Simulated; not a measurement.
# Al3Si: what a guessed cell relaxes into, part 4 of 4

Aim: relax a trial structure of Al3Si and see where it ends, then test the end with a random kick.

DFT PBE, scalar-relativistic, plane waves, PAW. The steps go on from the part before.

## (9) Final relaxation (after the kick)

The input, input.yaml:

```yaml
crystal:
  lattice:
    - [2.8964269665, 0.0, 0.0]
    - [0.0, 2.8964269665, 0.0]
    - [0.0, 0.0, 7.5993210864]
  atoms:
    - { symbol: Al, position: [0.0, 0.0, 0.757197334] }
    - { symbol: Al, position: [0.5, 0.5, 0.5] }
    - { symbol: Al, position: [0.0, 0.0, 0.242802666] }
    - { symbol: Si, position: [0.5, 0.5, 0.0] }
basis:
  ecutwfc: 420
kpoints:
  mp_grid: { grid: [16, 16, 6] }
hamiltonian:
  xc: pbe
scf:
  occupations: { method: gaussian, width: 0.1 }
output:
  forces: true
  stress: true
  eigenvalues: true
relax:
  adjacent_minimum: "off"
  f_tol: 0.01
  max_steps: 80
  cell: { stress_tol: 0.05 }
```

The run is started by

```
$ dft run input.yaml --threads 1 --pin off --max-ram 2560MiB --backend cpu --events-out ev --progress --plain --runs-dir out
```

Standard output:

```text
Warning: RAYON_NUM_THREADS=1 ignored (pool sized by the plan → 1); use --threads N
Engine: dft, x86_64-unknown-linux-gnu
Pseudopotentials: kind: paw
Pseudopotential: Al, paw, valence charge 3, recommended cutoff 420 eV (normal), Al.paw
Pseudopotential: Si, paw, valence charge 4, recommended cutoff 420 eV (normal), Si.paw
Functional definition: PBE
  parameter kappa = 0.804
  parameter beta = 0.06672455060314922
  exchange = pbe_x(kappa = kappa, mu = beta*pi^2/3)
  correlation = pbe_c(beta = beta)
Crystal: 4 atoms, lattice volume = 63.753 Å³
Basis set: ecut = 420 eV, 1237 PW (Γ), exchange–correlation on 40×40×108 points (8 copies of the dense FFT grid, shifted against one another)
Bands: 11, of which v1, the nominal top of the filled ones, is band 7 counted from 1 (6 counted from 0)
Symmetry: 16 space group operations
Space group: P4/mmm (ITA 123), of the structure as read, at distance tolerance 4.0e-5 Å
k-points: 180 of 1536
Non-local potential: Al, projectors of the file, l = 0: 2, l = 1: 2, l = 2: 1
Non-local potential: Si, projectors of the file, l = 0: 2, l = 1: 2, l = 2: 2
PAW form: soft (Blöchl's): semilocal exchange-correlation on the pseudo side does not see the compensation charge
PAW one-centre angular grid: Al, 110 points (default); XC on 64 Gauss nodes
PAW one-centre angular grid: Si, 110 points (default); XC on 64 Gauss nodes
Initial density: superposition of atomic densities (neutral atoms: chi_scale 0, normalization atom), corrected by the library's trained network
Initial wavefunctions: pseudopotential atomic-orbital guess
Functional: x = pbe(κ = 0.804, μ = 0.2195149727645171), c = pbe(β = 0.06672455060314922)
SCF iter   1: F=—  HF=-2247.891662 eV  |F-HF|=—  |Δ(HF+E_count)|=         —  Δρ=1.20e-3  dr2=1.00e-3  ethr=1.77e-3  ⟨swp⟩=6.6  Hψ=33658  notcnv=0  defer=48
automatic band count: the SCF goes on with 15 bands, as 11 were too few: the levels above may hold too much charge
preconditioner: auto → none  [metal: Δε(μ)=0.012 eV  Ē_g=9.471 eV  σ=0.100 eV  W_gap=0.07  n_scr=4 (ndim 8)  ℏωp=16.8 eV  f_vac=0.000  D(μ)=1.78/eV (n_scr^D=8)  sad-step TF]
SCF iter   2: F=—  HF=-2247.891848 eV  |F-HF|=—  |Δ(HF+E_count)|=   1.86e-4  Δρ=7.60e-4  dr2=4.28e-4  ethr=7.71e-6  ⟨swp⟩=2.0  Hψ=4686  notcnv=0  defer=64
SCF iter   3: F=—  HF=-2247.891880 eV  |F-HF|=—  |Δ(HF+E_count)|=   3.24e-5  Δρ=2.44e-4  dr2=3.79e-4  ethr=3.30e-6  ⟨swp⟩=2.6  Hψ=3444  notcnv=0  defer=64
SCF iter   4: F=—  HF=-2247.891829 eV  |F-HF|=—  |Δ(HF+E_count)|=   5.13e-5  Δρ=9.53e-5  dr2=1.76e-5  ethr=2.92e-6  ⟨swp⟩=1.0  Hψ=2220  notcnv=0  defer=64
SCF iter   5: F=—  HF=-2247.892038 eV  |F-HF|=—  |Δ(HF+E_count)|=   2.08e-4  Δρ=2.20e-5  dr2=7.36e-7  ethr=1.35e-7  ⟨swp⟩=1.7  Hψ=2472  notcnv=0  defer=64
SCF iter   6: F=-2247.892038 eV  HF=-2247.892038 eV  |F-HF|=1.38e-8  |Δ(HF+E_count)|=   8.28e-8  Δρ=4.44e-6  dr2=2.56e-8  ethr=7.69e-10  ⟨swp⟩=6.6  Hψ=14079  notcnv=0
SCF 1 converged in 6 iterations: F = -2247.892038 eV  dr2 = 2.56e-8
relax step   1: F+E_penalty+E_count = -2247.89203772 eV  Δ(F+E_penalty+E_count) = +0.000e0 eV  max|allowed force component| = 6.069e-2 eV/Å  Δτ_max = 0.0000 Å  P = +0.049 GPa  Ω = 63.753 Å³  (6 SCF iters, dr2 threshold 1.00e-7 eV, accepted)
Crystal: 4 atoms, lattice volume = 63.825 Å³
Basis set: ecut = 420 eV, 1245 PW (Γ), exchange–correlation on 40×40×108 points (8 copies of the dense FFT grid, shifted against one another)
Bands: 15, of which v1, the nominal top of the filled ones, is band 7 counted from 1 (6 counted from 0)
Initial density: handed on by an earlier stage of this run
Initial wavefunctions: those handed on with the density
iter 1 solved again at ethr=2.45e-5 eV; its pass at ethr=3.10e-3 eV (dr2=3.18e-3 eV) is discarded
SCF iter   1: F=—  HF=-2247.894366 eV  |F-HF|=—  |Δ(HF+E_count)|=         —  Δρ=6.85e-4  dr2=3.20e-3  ethr=2.45e-5  ⟨swp⟩=1.1  Hψ=17595  notcnv=0
preconditioner: auto → none  [metal: Δε(μ)=0.015 eV  Ē_g=9.476 eV  σ=0.100 eV  W_gap=0.09  n_scr=4 (ndim 8)  ℏωp=16.8 eV  f_vac=0.000  D(μ)=1.76/eV (n_scr^D=8)]
SCF iter   2: F=—  HF=-2247.894136 eV  |F-HF|=—  |Δ(HF+E_count)|=   2.30e-4  Δρ=4.40e-4  dr2=1.31e-3  ethr=2.45e-5  ⟨swp⟩=1.5  Hψ=2846  notcnv=0
SCF iter   3: F=—  HF=-2247.893972 eV  |F-HF|=—  |Δ(HF+E_count)|=   1.63e-4  Δρ=1.26e-4  dr2=1.07e-5  ethr=1.01e-5  ⟨swp⟩=1.1  Hψ=2720  notcnv=0
SCF iter   4: F=—  HF=-2247.894198 eV  |F-HF|=—  |Δ(HF+E_count)|=   2.25e-4  Δρ=1.57e-5  dr2=1.85e-7  ethr=3.08e-9  ⟨swp⟩=3.9  Hψ=11956  notcnv=0
iter 5 did not close the SCF: its close was put off for the readings that it lacked (scf_convergence_deferred on its scf_iter line)
SCF iter   5: F=-2247.894198 eV  HF=-2247.894198 eV  |F-HF|=8.07e-10  |Δ(HF+E_count)|=   1.90e-9  Δρ=3.27e-6  dr2=4.49e-9  ethr=1.42e-9  ⟨swp⟩=1.3  Hψ=2862  notcnv=0
SCF iter   6: F=-2247.894198 eV  HF=-2247.894198 eV  |F-HF|=3.50e-11  |Δ(HF+E_count)|=   1.95e-9  Δρ=3.98e-7  dr2=4.98e-11  ethr=3.45e-11  ⟨swp⟩=1.1  Hψ=7240  notcnv=0
SCF 2 converged in 6 iterations: F = -2247.894198 eV  dr2 = 4.98e-11
relax step   2: F+E_penalty+E_count = -2247.89419774 eV  Δ(F+E_penalty+E_count) = -2.160e-3 eV  max|allowed force component| = 1.522e-2 eV/Å  Δτ_max = 0.0117 Å  P = -0.092 GPa  Ω = 63.825 Å³  energy of the carried Pulay correction = -2.735e-5 eV  (6 SCF iters, dr2 threshold 4.00e-7 eV, accepted)
Crystal: 4 atoms, lattice volume = 63.625 Å³
iter 1 solved again at ethr=4.06e-6 eV; its pass at ethr=3.10e-3 eV (dr2=5.27e-4 eV) is discarded
SCF iter   1: F=—  HF=-2247.897011 eV  |F-HF|=—  |Δ(HF+E_count)|=         —  Δρ=6.19e-4  dr2=5.19e-4  ethr=4.06e-6  ⟨swp⟩=2.4  Hψ=18975  notcnv=0
preconditioner: auto → none  [metal: Δε(μ)=0.016 eV  Ē_g=9.506 eV  σ=0.100 eV  W_gap=0.09  n_scr=4 (ndim 8)  ℏωp=16.8 eV  f_vac=0.000  D(μ)=1.50/eV (n_scr^D=4)]
SCF iter   2: F=—  HF=-2247.896927 eV  |F-HF|=—  |Δ(HF+E_count)|=   8.40e-5  Δρ=2.79e-4  dr2=1.10e-4  ethr=3.99e-6  ⟨swp⟩=1.5  Hψ=2910  notcnv=0
SCF iter   3: F=—  HF=-2247.897162 eV  |F-HF|=—  |Δ(HF+E_count)|=   2.35e-4  Δρ=1.38e-4  dr2=2.81e-5  ethr=8.48e-7  ⟨swp⟩=1.4  Hψ=2813  notcnv=0
SCF iter   4: F=—  HF=-2247.897159 eV  |F-HF|=—  |Δ(HF+E_count)|=   2.68e-6  Δρ=3.31e-5  dr2=5.62e-7  ethr=2.16e-7  ⟨swp⟩=1.1  Hψ=2730  notcnv=0
iter 5 did not close the SCF: its close was put off for the readings that it lacked (scf_convergence_deferred on its scf_iter line)
SCF iter   5: F=-2247.897159 eV  HF=-2247.897159 eV  |F-HF|=2.37e-9  |Δ(HF+E_count)|=   4.46e-8  Δρ=3.84e-6  dr2=5.06e-9  ethr=4.32e-9  ⟨swp⟩=1.4  Hψ=2806  notcnv=0
SCF iter   6: F=-2247.897159 eV  HF=-2247.897159 eV  |F-HF|=2.37e-10  |Δ(HF+E_count)|=   2.64e-9  Δρ=3.35e-7  dr2=2.87e-10  ethr=3.89e-11  ⟨swp⟩=1.3  Hψ=7722  notcnv=0
SCF 3 converged in 6 iterations: F = -2247.897159 eV  dr2 = 2.87e-10
relax step   3: F+E_penalty+E_count = -2247.89715892 eV  Δ(F+E_penalty+E_count) = -2.961e-3 eV  max|allowed force component| = 1.063e-1 eV/Å  Δτ_max = 0.0096 Å  P = -0.026 GPa  Ω = 63.625 Å³  energy of the carried Pulay correction = +4.858e-5 eV  (6 SCF iters, dr2 threshold 3.83e-7 eV, accepted)
Crystal: 4 atoms, lattice volume = 63.425 Å³
iter 1 solved again at ethr=2.86e-6 eV; its pass at ethr=3.10e-3 eV (dr2=3.71e-4 eV) is discarded
SCF iter   1: F=—  HF=-2247.898400 eV  |F-HF|=—  |Δ(HF+E_count)|=         —  Δρ=3.38e-4  dr2=3.70e-4  ethr=2.86e-6  ⟨swp⟩=2.2  Hψ=17606  notcnv=0
preconditioner: auto → none  [metal: Δε(μ)=0.020 eV  Ē_g=9.526 eV  σ=0.100 eV  W_gap=0.12  n_scr=4 (ndim 8)  ℏωp=16.8 eV  f_vac=0.000  D(μ)=1.29/eV (n_scr^D=4)]
SCF iter   2: F=—  HF=-2247.898601 eV  |F-HF|=—  |Δ(HF+E_count)|=   2.01e-4  Δρ=1.58e-4  dr2=6.49e-5  ethr=2.85e-6  ⟨swp⟩=1.5  Hψ=2830  notcnv=0
SCF iter   3: F=—  HF=-2247.898591 eV  |F-HF|=—  |Δ(HF+E_count)|=   9.88e-6  Δρ=8.64e-5  dr2=5.17e-6  ethr=4.99e-7  ⟨swp⟩=1.4  Hψ=2800  notcnv=0
iter 4 did not close the SCF: its close was put off for the readings that it lacked (scf_convergence_deferred on its scf_iter line)
SCF iter   4: F=-2247.898590 eV  HF=-2247.898590 eV  |F-HF|=3.77e-8  |Δ(HF+E_count)|=   1.12e-6  Δρ=1.52e-5  dr2=1.19e-7  ethr=3.98e-8  ⟨swp⟩=1.1  Hψ=2711  notcnv=0
iter 5 did not close the SCF: its close was put off for the readings that it lacked (scf_convergence_deferred on its scf_iter line)
SCF iter   5: F=-2247.898590 eV  HF=-2247.898590 eV  |F-HF|=2.93e-10  |Δ(HF+E_count)|=   2.48e-8  Δρ=2.07e-6  dr2=1.38e-9  ethr=9.19e-10  ⟨swp⟩=1.5  Hψ=3121  notcnv=0
SCF iter   6: F=-2247.898590 eV  HF=-2247.898590 eV  |F-HF|=5.91e-12  |Δ(HF+E_count)|=  3.86e-10  Δρ=2.53e-7  dr2=2.27e-11  ethr=1.06e-11  ⟨swp⟩=1.1  Hψ=7160  notcnv=0
SCF 4 converged in 6 iterations: F = -2247.898590 eV  dr2 = 2.27e-11
relax step   4: F+E_penalty+E_count = -2247.89858994 eV  Δ(F+E_penalty+E_count) = -1.431e-3 eV  max|allowed force component| = 6.805e-2 eV/Å  Δτ_max = 0.0053 Å  P = +0.166 GPa  Ω = 63.425 Å³  energy of the carried Pulay correction = +1.247e-4 eV  (6 SCF iters, dr2 threshold 4.00e-7 eV, accepted)
Crystal: 4 atoms, lattice volume = 63.551 Å³
Basis set: ecut = 420 eV, 1239 PW (Γ), exchange–correlation on 40×40×108 points (8 copies of the dense FFT grid, shifted against one another)
iter 1 solved again at ethr=2.61e-6 eV; its pass at ethr=3.10e-3 eV (dr2=3.39e-4 eV) is discarded
SCF iter   1: F=—  HF=-2247.898968 eV  |F-HF|=—  |Δ(HF+E_count)|=         —  Δρ=2.76e-4  dr2=3.39e-4  ethr=2.61e-6  ⟨swp⟩=1.9  Hψ=17527  notcnv=0
preconditioner: auto → none  [metal: Δε(μ)=0.038 eV  Ē_g=9.512 eV  σ=0.100 eV  W_gap=0.21  n_scr=4 (ndim 8)  ℏωp=16.8 eV  f_vac=0.000  D(μ)=1.25/eV (n_scr^D=4)]
SCF iter   2: F=—  HF=-2247.898928 eV  |F-HF|=—  |Δ(HF+E_count)|=   3.97e-5  Δρ=1.33e-4  dr2=6.26e-5  ethr=2.61e-6  ⟨swp⟩=1.5  Hψ=2831  notcnv=0
SCF iter   3: F=—  HF=-2247.899165 eV  |F-HF|=—  |Δ(HF+E_count)|=   2.37e-4  Δρ=6.66e-5  dr2=2.96e-6  ethr=4.82e-7  ⟨swp⟩=1.3  Hψ=2781  notcnv=0
iter 4 did not close the SCF: its close was put off for the readings that it lacked (scf_convergence_deferred on its scf_iter line)
SCF iter   4: F=-2247.899164 eV  HF=-2247.899164 eV  |F-HF|=7.04e-9  |Δ(HF+E_count)|=   6.15e-7  Δρ=8.29e-6  dr2=3.27e-8  ethr=2.28e-8  ⟨swp⟩=1.1  Hψ=2723  notcnv=0
iter 5 did not close the SCF: its close was put off for the readings that it lacked (scf_convergence_deferred on its scf_iter line)
SCF iter   5: F=-2247.899164 eV  HF=-2247.899164 eV  |F-HF|=7.28e-12  |Δ(HF+E_count)|=   3.76e-9  Δρ=1.06e-6  dr2=4.67e-10  ethr=2.52e-10  ⟨swp⟩=2.5  Hψ=3797  notcnv=0
SCF iter   6: F=-2247.899164 eV  HF=-2247.899164 eV  |F-HF|=9.09e-13  |Δ(HF+E_count)|=  9.37e-11  Δρ=2.07e-7  dr2=1.89e-11  ethr=3.60e-12  ⟨swp⟩=1.1  Hψ=7450  notcnv=0
SCF 5 converged in 6 iterations: F = -2247.899164 eV  dr2 = 1.89e-11
relax step   5: F+E_penalty+E_count = -2247.89916426 eV  Δ(F+E_penalty+E_count) = -5.743e-4 eV  max|allowed force component| = 8.613e-3 eV/Å  Δτ_max = 0.0075 Å  P = -0.010 GPa  Ω = 63.551 Å³  energy of the carried Pulay correction = +7.667e-5 eV  (6 SCF iters, dr2 threshold 2.89e-7 eV, accepted)
Crystal: 4 atoms, lattice volume = 63.584 Å³
iter 1 solved again at ethr=2.47e-6 eV; its pass at ethr=3.10e-3 eV (dr2=3.21e-4 eV) is discarded
SCF iter   1: F=—  HF=-2247.899016 eV  |F-HF|=—  |Δ(HF+E_count)|=         —  Δρ=2.32e-4  dr2=3.23e-4  ethr=2.47e-6  ⟨swp⟩=1.4  Hψ=16460  notcnv=0
preconditioner: auto → none  [metal: Δε(μ)=0.018 eV  Ē_g=9.506 eV  σ=0.100 eV  W_gap=0.10  n_scr=4 (ndim 8)  ℏωp=16.8 eV  f_vac=0.000  D(μ)=1.32/eV (n_scr^D=4)]
SCF iter   2: F=—  HF=-2247.898981 eV  |F-HF|=—  |Δ(HF+E_count)|=   3.48e-5  Δρ=1.14e-4  dr2=6.42e-5  ethr=2.47e-6  ⟨swp⟩=1.5  Hψ=2830  notcnv=0
SCF iter   3: F=—  HF=-2247.899215 eV  |F-HF|=—  |Δ(HF+E_count)|=   2.34e-4  Δρ=4.85e-5  dr2=1.54e-6  ethr=4.94e-7  ⟨swp⟩=1.3  Hψ=2762  notcnv=0
SCF iter   4: F=—  HF=-2247.899214 eV  |F-HF|=—  |Δ(HF+E_count)|=   7.70e-7  Δρ=5.00e-6  dr2=1.04e-8  ethr=1.18e-8  ⟨swp⟩=1.3  Hψ=2834  notcnv=0
iter 5 did not close the SCF: its close was put off for the readings that it lacked (scf_convergence_deferred on its scf_iter line)
SCF iter   5: F=-2247.899214 eV  HF=-2247.899214 eV  |F-HF|=3.68e-11  |Δ(HF+E_count)|=   6.67e-9  Δρ=7.95e-7  dr2=3.43e-10  ethr=7.97e-11  ⟨swp⟩=2.5  Hψ=3741  notcnv=0
SCF iter   6: F=-2247.899214 eV  HF=-2247.899214 eV  |F-HF|=1.27e-11  |Δ(HF+E_count)|=  6.18e-11  Δρ=1.04e-7  dr2=1.62e-11  ethr=2.64e-12  ⟨swp⟩=1.2  Hψ=7418  notcnv=0
SCF 6 converged in 6 iterations: F = -2247.899214 eV  dr2 = 1.62e-11
relax step   6: F+E_penalty+E_count = -2247.89921445 eV  Δ(F+E_penalty+E_count) = -5.020e-5 eV  max|allowed force component| = 1.596e-3 eV/Å  Δτ_max = 0.0028 Å  P = -0.040 GPa  Ω = 63.584 Å³  energy of the carried Pulay correction = +6.435e-5 eV  (6 SCF iters, dr2 threshold 4.19e-8 eV, accepted)
Crystal: 4 atoms, lattice volume = 63.542 Å³
iter 1 solved again at ethr=1.21e-7 eV; its pass at ethr=3.10e-3 eV (dr2=1.58e-5 eV) is discarded
SCF iter   1: F=—  HF=-2247.899017 eV  |F-HF|=—  |Δ(HF+E_count)|=         —  Δρ=6.03e-5  dr2=1.59e-5  ethr=1.21e-7  ⟨swp⟩=1.7  Hψ=16851  notcnv=0
preconditioner: auto → none  [metal: Δε(μ)=0.023 eV  Ē_g=9.510 eV  σ=0.100 eV  W_gap=0.13  n_scr=4 (ndim 8)  ℏωp=16.8 eV  f_vac=0.000  D(μ)=1.30/eV (n_scr^D=4)]
SCF iter   2: F=—  HF=-2247.899260 eV  |F-HF|=—  |Δ(HF+E_count)|=   2.43e-4  Δρ=3.04e-5  dr2=3.26e-6  ethr=1.21e-7  ⟨swp⟩=1.5  Hψ=2831  notcnv=0
SCF iter   3: F=—  HF=-2247.899259 eV  |F-HF|=—  |Δ(HF+E_count)|=   7.91e-7  Δρ=1.57e-5  dr2=1.62e-7  ethr=2.51e-8  ⟨swp⟩=1.3  Hψ=2773  notcnv=0
iter 4 did not close the SCF: its close was put off for the readings that it lacked (scf_convergence_deferred on its scf_iter line)
SCF iter   4: F=-2247.899259 eV  HF=-2247.899259 eV  |F-HF|=5.96e-11  |Δ(HF+E_count)|=   3.24e-8  Δρ=1.26e-6  dr2=5.98e-10  ethr=1.24e-9  ⟨swp⟩=1.1  Hψ=2746  notcnv=0
iter 5 did not close the SCF: its close was put off for the readings that it lacked (scf_convergence_deferred on its scf_iter line)
SCF iter   5: F=-2247.899259 eV  HF=-2247.899259 eV  |F-HF|=9.09e-13  |Δ(HF+E_count)|=  1.55e-10  Δρ=2.27e-7  dr2=2.23e-11  ethr=4.60e-12  ⟨swp⟩=2.4  Hψ=3796  notcnv=0
SCF iter   6: F=-2247.899259 eV  HF=-2247.899259 eV  |F-HF|=9.09e-13  |Δ(HF+E_count)|=  7.28e-12  Δρ=3.58e-8  dr2=1.36e-12  ethr=1.00e-12  ⟨swp⟩=1.5  Hψ=6376  notcnv=0
SCF 7 converged in 6 iterations: F = -2247.899259 eV  dr2 = 1.36e-12
relax step   7: F+E_penalty+E_count = -2247.89925924 eV  Δ(F+E_penalty+E_count) = -4.479e-5 eV  max|allowed force component| = 1.855e-3 eV/Å  Δτ_max = 0.0004 Å  P = +0.007 GPa  Ω = 63.542 Å³  energy of the carried Pulay correction = +8.007e-5 eV  (6 SCF iters, dr2 threshold 1.32e-8 eV, accepted)
Initial wavefunctions: pseudopotential atomic-orbital guess (no wavefunctions were taken with the density)
iter 1 solved again at ethr=1.73e-7 eV; its pass at ethr=3.10e-3 eV (dr2=2.25e-5 eV) is discarded
SCF iter   1: F=—  HF=-2247.899066 eV  |F-HF|=—  |Δ(HF+E_count)|=         —  Δρ=2.37e-5  dr2=3.08e-8  ethr=1.73e-7  ⟨swp⟩=3.1  Hψ=25060  notcnv=0
preconditioner: auto → none  [metal: Δε(μ)=0.024 eV  Ē_g=9.509 eV  σ=0.100 eV  W_gap=0.13  n_scr=4 (ndim 8)  ℏωp=16.8 eV  f_vac=0.000  D(μ)=1.30/eV (n_scr^D=4)]
SCF iter   2: F=—  HF=-2247.899311 eV  |F-HF|=—  |Δ(HF+E_count)|=   2.45e-4  Δρ=1.19e-5  dr2=7.84e-9  ethr=2.37e-10  ⟨swp⟩=2.0  Hψ=3919  notcnv=0
SCF iter   3: F=—  HF=-2247.899311 eV  |F-HF|=—  |Δ(HF+E_count)|=   1.08e-7  Δρ=1.59e-6  dr2=1.29e-9  ethr=6.03e-11  ⟨swp⟩=2.0  Hψ=3842  notcnv=0
SCF iter   4: F=—  HF=-2247.899311 eV  |F-HF|=—  |Δ(HF+E_count)|=   1.41e-9  Δρ=4.26e-7  dr2=4.47e-10  ethr=9.92e-12  ⟨swp⟩=1.5  Hψ=2852  notcnv=0
iter 5 did not close the SCF: its close was put off for the readings that it lacked (scf_convergence_deferred on its scf_iter line)
SCF iter   5: F=-2247.899311 eV  HF=-2247.899311 eV  |F-HF|=4.55e-13  |Δ(HF+E_count)|=  2.86e-11  Δρ=2.34e-7  dr2=2.41e-11  ethr=3.44e-12  ⟨swp⟩=1.1  Hψ=2740  notcnv=0
SCF iter   6: F=-2247.899311 eV  HF=-2247.899311 eV  |F-HF|=0.00e0  |Δ(HF+E_count)|=  5.00e-12  Δρ=1.49e-8  dr2=2.59e-13  ethr=1.00e-12  ⟨swp⟩=3.1  Hψ=8251  notcnv=0
SCF 8 converged in 6 iterations: F = -2247.899311 eV  dr2 = 2.59e-13
relax step   8: F+E_penalty+E_count = -2247.89931112 eV  Δ(F+E_penalty+E_count) = -5.189e-5 eV  max|allowed force component| = 1.757e-3 eV/Å  Δτ_max = 0.0000 Å  P = +0.009 GPa  Ω = 63.542 Å³  stress off target by 2.83e-2 GPa  SCF on the basis re-selected at this cell (its energy is not comparable with the rows above)  (6 SCF iters)
basis re-selected at this cell: Δ(F+E_penalty+E_count) = -5.189e-5 eV, ΔP = +0.002 GPa vs the last step (what re-selecting the basis moved, of the pressure what is left beyond the Pulay correction that the steps carried, after the strain that the cell walked since its last selection, with what the two solves' SCF thresholds leave and, on support functions, any second-order correction that the steps lacked; it is no measure of the basis error at this ecutwfc). This SCF's stress stands 2.83e-2 GPa from its target on what of the cell is left free (relax.cell.stress_tol is 5.00e-2 GPa) and its largest allowed force component is 1.76e-3 eV/Å (relax.f_tol is 1.00e-2 eV/Å): within both
SCF converged after 6 iterations
Free energy (F): -2247.899311 eV
Harris-Foulkes:  -2247.899311 eV  (|F-HF|=0.00e0)
Internal energy: -2247.892829 eV  (E = F + TS)
E sigma→0 (E₀):  -2247.896070 eV
Entropy (-TS):   -0.006482 eV (-1.620 meV/atom)
Fermi energy:    8.666440 eV
--- Per-component energies (eV) ---
  E_band       = 49.688350
  E_kinetic    = 109.498814
  E_local      = 15.749463  (includes V_loc(G=0)·N_el)
  E_nonlocal   = 56.269406
  E_hartree    = 7.957856
  E_xc         = -175.337542
  E_vxc        = -134.867772  (∫ρ·V_xc dr)
  E_paw        = -1914.158180  (= ΣΔE_a)
  E_vpaw       = -12.877272  (= ΣTr[D̂ρ^β])
  E_aug_tail   = 0.000001  (compensation charges beyond the density's cutoff)
  E_ewald      = -347.872648
  E_smearing   = -0.006482  (= −TS)
  E_closure    = -0.000000  (closes the sum)
  Σ components = -2247.899311   (vs F -2247.899311, Δ=0.00e0)
--- Forces (eV/Å), atoms counted from 1 ---
  atom   1  Al     0.00000000     0.00000000     0.00175732
  atom   2  Al     0.00000000     0.00000000     0.00000000
  atom   3  Al     0.00000000     0.00000000    -0.00175732
  atom   4  Si     0.00000000     0.00000000     0.00000000
  max |Σ_I F_I| component: 3.70e-31 eV/Å
--- Stress (GPa, compression-positive) ---
       -0.001161       0.000000       0.000000
        0.000000      -0.001161       0.000000
        0.000000       0.000000       0.028258
  P = ⅓ Tr σ = 0.0086 GPa (0.086 kbar)
--- Band table (eV; the first three rows and the last of 180) ---
  k-point 0: bands = ["-3.7932", "-0.9688", "-0.5427", "5.5120", "7.0452", "12.3427", "12.3427", "13.2772", "15.2949", "15.2949", "15.6820", "15.8395", "15.8395", "15.9839", "16.0086"]
  k-point 1: bands = ["-3.7613", "-1.4447", "0.0955", "4.6142", "8.0611", "12.3556", "12.3556", "13.3320", "14.9831", "14.9831", "15.1122", "15.4156", "16.0323", "16.3054", "16.3054"]
  k-point 2: bands = ["-3.6889", "-1.8848", "1.0443", "3.3379", "9.6907", "12.3828", "12.3828", "13.4093", "13.4772", "14.5802", "14.6687", "14.6687", "16.0819", "17.0901", "17.0901"]
  k-point 179: bands = ["4.2930", "4.6632", "4.6632", "6.1364", "6.1364", "7.0025", "7.0285", "7.5307", "9.9764", "9.9764", "10.2560", "10.2560", "10.6180", "10.9191", "11.9452"]
--- Relaxed structure (7 steps of the walk, 7 accepted, 1 SCFs on fresh bases) ---
  F+E_penalty+E_count = -2247.89931112 eV   max|allowed force component| = 1.757e-3 eV/Å   (the final SCF, on the basis selected at the relaxed cell)
  cell:  # Å, volume = 63.5423 Å³
    - [2.8603622712360197, 8.727364180151372e-35, 0.0]
    - [8.727364180151372e-35, 2.8603622712360197, 0.0]
    - [0.0, 0.0, 7.766424988673278]
  atoms:
    - { symbol: Al, position: [6.542187721084827e-36, 9.902567021989442e-37, 0.7580008202242734] }
    - { symbol: Al, position: [0.5, 0.5, 0.5] }
    - { symbol: Al, position: [1.900968193893383e-35, -4.870114928847266e-38, 0.24199917977572674] }
    - { symbol: Si, position: [0.5, 0.5, -5.706837019563914e-20] }
```

It took 2.4 min on 1 thread of Intel Xeon at 2.50GHz (Skylake/Cascade Lake), shared host; peak memory 0.5 GiB.

Relaxation path:

| step | E - E(step 1) (eV/cell) | largest force component (eV/Å) | pressure (GPa) | volume (Å³) |
| --- | --- | --- | --- | --- |
| 1 | 0.0000 | 0.0607 | 0.05 | 63.75 |
| 2 | -0.0022 | 0.0152 | -0.09 | 63.82 |
| 3 | -0.0051 | 0.1063 | -0.03 | 63.63 |
| 4 | -0.0066 | 0.0680 | 0.17 | 63.43 |
| 5 | -0.0071 | 0.0086 | -0.01 | 63.55 |
| 6 | -0.0072 | 0.0016 | -0.04 | 63.58 |
| 7 | -0.0072 | 0.0019 | 0.01 | 63.54 |
| 8 | -0.0073 | 0.0018 | 0.01 | 63.54 |

Step 1 is the start. Step 8 repeats the geometry before it on a plane-wave basis chosen anew for that cell, so its energy need not be comparable with the rows above.

|  | before | after | change |
| --- | --- | --- | --- |
| a (Å) | 2.896 | 2.860 | -1.2 % |
| b (Å) | 2.896 | 2.860 | -1.2 % |
| c (Å) | 7.599 | 7.766 | +2.2 % |
| volume (Å³/atom) | 15.94 | 15.89 | -0.3 % |
| shortest distance (Å) | 2.757 | 2.761 | +0.2 % |
| space group (0.01 Å) | P4/mmm | P4/mmm | same |

The run keeps the 16 symmetry operations of the start, so it could not have lowered the symmetry.

## (10) Results

What follows sums up all 4 parts. Changes of volume or cell count from the first structure of part 1.

| quantity | value |
| --- | --- |
| symmetry at the first end (tolerance 0.05 Å) | space group P4/mmm (No. 123) |
| conventional cell | a = 2.860 Å, b = 2.860 Å, c = 7.771 Å, α = 90.00°, β = 90.00°, γ = 90.00° |
| volume | 15.89 Å³/atom |
| energy over the elements | +0.11 eV/atom |
| gap on the mesh | none (metal) |

The symmetry goes from space group C2/m (No. 12) to space group P4/mmm (No. 123), and the volume per atom grows by 3.8 % from the first guess. With a positive formation energy it can't be a ground state. It survived the kick, though modes of other wave vectors, which need another repeat, weren't probed.
